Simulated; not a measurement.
# C2H7NSSi: reading failed and doubtful runs

3 inputs were typed for C2H7NSSi. Each is run as it stands; the log then has to tell whether the result can be used.

Computed with an electronic-structure code, Gaussian basis. Level: the settings change from run to run.

**1. The molecule**

The structure was relaxed beforehand with PBE0-D4 in a triple-zeta def2 set.

SMILES `N=C([SiH3])CS`, 12 atoms, charge 0, spin multiplicity 1.

Atoms are counted from 1 here; the program's logs count them from 0.

Bond lengths: N1–C2 1.266 Å, N1–H6 1.030 Å, C2–Si3 1.898 Å, C2–C4 1.516 Å, Si3–H7 1.489 Å, Si3–H8 1.489 Å, Si3–H9 1.479 Å, C4–S5 1.805 Å, C4–H10 1.093 Å, C4–H11 1.095 Å, S5–H12 1.343 Å. Angles: C2–N1–H6 109.9°, N1–C2–Si3 117.1°, N1–C2–C4 125.6°, Si3–C2–C4 117.3°, C2–Si3–H7 108.9°, C2–Si3–H8 109.1°, C2–Si3–H9 109.8°, H7–Si3–H8 107.5°, H7–Si3–H9 110.7°, H8–Si3–H9 110.7°, C2–C4–S5 116.1°, C2–C4–H10 110.0°, C2–C4–H11 108.9°, S5–C4–H10 109.9°, S5–C4–H11 105.5°, H10–C4–H11 105.8°, C4–S5–H12 96.8°.

**2. Attempt 1**

in.yaml

```yaml
crystal:
  periodic: [false, false, false]
  atoms:
    - {symbol: N, position_ang: [-1.316075, 0.345572, 1.005171]}
    - {symbol: C, position_ang: [-0.344536, -0.065453, 0.305110]}
    - {symbol: Si, position_ang: [0.663854, -1.518154, 0.994523]}
    - {symbol: C, position_ang: [0.080622, 0.501000, -1.034743]}
    - {symbol: S, position_ang: [-0.842643, 1.938269, -1.619100]}
    - {symbol: H, position_ang: [-1.786829, 1.127351, 0.527883]}
    - {symbol: H, position_ang: [2.069106, -1.073497, 1.205236]}
    - {symbol: H, position_ang: [0.687914, -2.616062, -0.010876]}
    - {symbol: H, position_ang: [0.067124, -1.984838, 2.264841]}
    - {symbol: H, position_ang: [1.150154, 0.726348, -1.023021]}
    - {symbol: H, position_ang: [-0.054565, -0.266637, -1.803652]}
    - {symbol: H, position_ang: [-0.297224, 2.830901, -0.777272]}
basis:
  gaussian: {orbitals: cc-pVDZ, fitting: {mean_field: def2-universal-jkfit}}
magnetization: {spin_polarized: true, initial_magnetization: 0}
hamiltonian: {xc: {name: HF}}
correlation: {method: mp2, frozen_orbitals: {N: 9}}
accuracy: high
output: {forces: true}
```

Command:

```
> dft run in.yaml --threads 4 --pin off --events-out ev --progress --plain --max-ram 10444MiB
```

The log of the run:

```text
Functional definition: HF
  name "HF"
  cite "Fock, Z. Phys. 61, 126 (1930) doi:10.1007/BF01340294"
  parent pbe
  exchange = exact_x
  correlation = 0
Error: "frozen_orbitals" has no count for C
```

Wall time 0.05 s (4 threads of Arm Neoverse V2, shared host).

Diagnosis: The program refused the input. Frozen orbitals are typed for one element alone, and the program wants a count for each. To mend it, leave frozen_orbitals out, or give every element a count that its core really has.

**3. Attempt 2**

in.yaml

```yaml
crystal:
  periodic: [false, false, false]
  atoms:
    - {symbol: N, position_ang: [-2.895365, 0.760257, 2.211377]}
    - {symbol: C, position_ang: [-0.757979, -0.143997, 0.671242]}
    - {symbol: Si, position_ang: [1.460478, -3.339939, 2.187951]}
    - {symbol: C, position_ang: [0.177369, 1.102199, -2.276435]}
    - {symbol: S, position_ang: [-1.853814, 4.264192, -3.562019]}
    - {symbol: H, position_ang: [-3.931025, 2.480172, 1.161342]}
    - {symbol: H, position_ang: [4.552032, -2.361693, 2.651520]}
    - {symbol: H, position_ang: [1.513410, -5.755336, -0.023928]}
    - {symbol: H, position_ang: [0.147672, -4.366643, 4.982649]}
    - {symbol: H, position_ang: [2.530338, 1.597965, -2.250647]}
    - {symbol: H, position_ang: [-0.120042, -0.586602, -3.968033]}
    - {symbol: H, position_ang: [-0.653892, 6.227982, -1.709998]}
basis:
  gaussian: {orbitals: 6-31G}
magnetization: {spin_polarized: true, initial_magnetization: 0}
hamiltonian: {xc: {name: r2SCANh}, dispersion: d3bjatm}
output: {forces: true}
```

Launched as before.

The log of the run, cut to the lines that bear on the results:

```text
Functional definition: r2SCANh
  name "r2SCANh"
  cite "Bursch, Neugebauer, Ehlert & Grimme, J. Chem. Phys. 156, 134105 (2022) doi:10.1063/5.0086040"
  cite "Furness, Kaplan, Ning, Perdew & Sun, J. Phys. Chem. Lett. 11, 8208 (2020) doi:10.1021/acs.jpclett.0c02405"
  cite "Furness, Kaplan, Ning, Perdew & Sun, J. Phys. Chem. Lett. 11, 9248 (2020) doi:10.1021/acs.jpclett.0c03077"
  parent r2scan
[...]
896 factors; integrals over basis functions are off by at most 2.2e-4 eV
[...]
mean field -22344.14942867 eV, -821.1323460953 hartree, gradient 1.5e-7 eV, S^2 7.742291; 12 other end points of the search recorded, 0 dependent functions left out
[...]
reference -22344.14945026 eV, -821.1323468885 hartree; 28, 28 occupied and 39, 39 virtual orbitals, 896 factors
Total energy: -22344.20981890 eV, -821.1345653953 hartree
[...]
Atom 2 at     1.460478    -3.339939     2.187951 Å, force     0.192182    -0.270442     0.129051 eV/Å
Atom 3 at     0.177369     1.102199    -2.276435 Å, force     0.561033    -0.345691    -0.423799 eV/Å
Atom 4 at    -1.853814     4.264192    -3.562019 Å, force     0.226099     0.164219     0.279400 eV/Å
Atom 5 at    -3.931025     2.480172     1.161342 Å, force     0.310801    -0.503772     0.298106 eV/Å
Atom 6 at     4.552032    -2.361693     2.651520 Å, force    -0.379824    -0.096357    -0.063441 eV/Å
Atom 7 at     1.513410    -5.755336    -0.023928 Å, force    -0.020697     0.304824     0.251832 eV/Å
Atom 8 at     0.147672    -4.366643     4.982649 Å, force     0.149187     0.147274    -0.356077 eV/Å
Atom 9 at     2.530338     1.597965    -2.250647 Å, force    -0.777285    -0.163402    -0.020290 eV/Å
Atom 10 at    -0.120042    -0.586602    -3.968033 Å, force     0.103757     0.559698     0.546319 eV/Å
Atom 11 at    -0.653892     6.227982    -1.709998 Å, force    -0.158642    -0.267728    -0.247704 eV/Å
Dipole moment:    -0.136779     0.268485    -0.012173 e Å
```

Wall time 46 s (4 threads of Arm Neoverse V2, shared host); peak memory 0.33 GiB.

What is wrong: The run converged, but a converged run isn't a right one. The geometry is stretched to more than twice its size. The shortest distance is 2.27 Å (N1–H6), against 1.03 Å in the relaxed molecule. Its energy is no property of the relaxed molecule. To mend it, use the relaxed coordinates.

**4. Attempt 3**

in.yaml

```yaml
crystal:
  periodic: [false, false, false]
  atoms:
    - {symbol: N, position_ang: [-1.381879, 0.362850, 1.055430]}
    - {symbol: C, position_ang: [-0.361763, -0.068726, 0.320366]}
    - {symbol: Si, position_ang: [0.697046, -1.594062, 1.044249]}
    - {symbol: C, position_ang: [0.084654, 0.526049, -1.086480]}
    - {symbol: S, position_ang: [-0.884775, 2.035183, -1.700055]}
    - {symbol: H, position_ang: [-1.876171, 1.183718, 0.554277]}
    - {symbol: H, position_ang: [2.172561, -1.127172, 1.265498]}
    - {symbol: H, position_ang: [0.722309, -2.746865, -0.011420]}
    - {symbol: H, position_ang: [0.070480, -2.084080, 2.378083]}
    - {symbol: H, position_ang: [1.207661, 0.762665, -1.074172]}
    - {symbol: H, position_ang: [-0.057293, -0.279969, -1.893834]}
    - {symbol: H, position_ang: [-0.312085, 2.972446, -0.816135]}
basis:
  gaussian: {orbitals: def2-mTZVPP}
magnetization: {spin_polarized: true, initial_magnetization: 0}
hamiltonian: {xc: {name: HF}}
correlation: {method: mp2, frozen_orbitals: {N: 0}}
output: {forces: true}
```

Launched as before.

The log of the run:

```text
Functional definition: HF
  name "HF"
  cite "Fock, Z. Phys. 61, 126 (1930) doi:10.1007/BF01340294"
  parent pbe
  exchange = exact_x
  correlation = 0
Error: "frozen_orbitals" has no count for C
```

It took 0.05 s on 4 threads of Arm Neoverse V2, shared host.

**Diagnosis.** Refused before any calculation. Frozen orbitals are typed for one element alone, and the program wants a count for each. Its coordinates are also moved off the relaxed structure (shortest distance 1.08 Å, against 1.03 Å), and have to be restored too. To mend it, leave frozen_orbitals out, or give every element a count that its core really has.

**5. How the tries ended**

```
attempt            level      ended                                                                                    cause    time
      1      MP2/cc-pVDZ    refused  frozen orbitals are typed for one element alone, and the program wants a count for each  0.05 s
      2    r2SCANh/6-31G  converged                                    the geometry is stretched to more than twice its size    46 s
      3  MP2/def2-mTZVPP    refused  frozen orbitals are typed for one element alone, and the program wants a count for each  0.05 s
```

2 refused, 1 converged. A refusal costs next to no computing time. The dangerous case is the input that converges on a wrong geometry, charge, spin, basis or grid: often only a look at the input shows it.
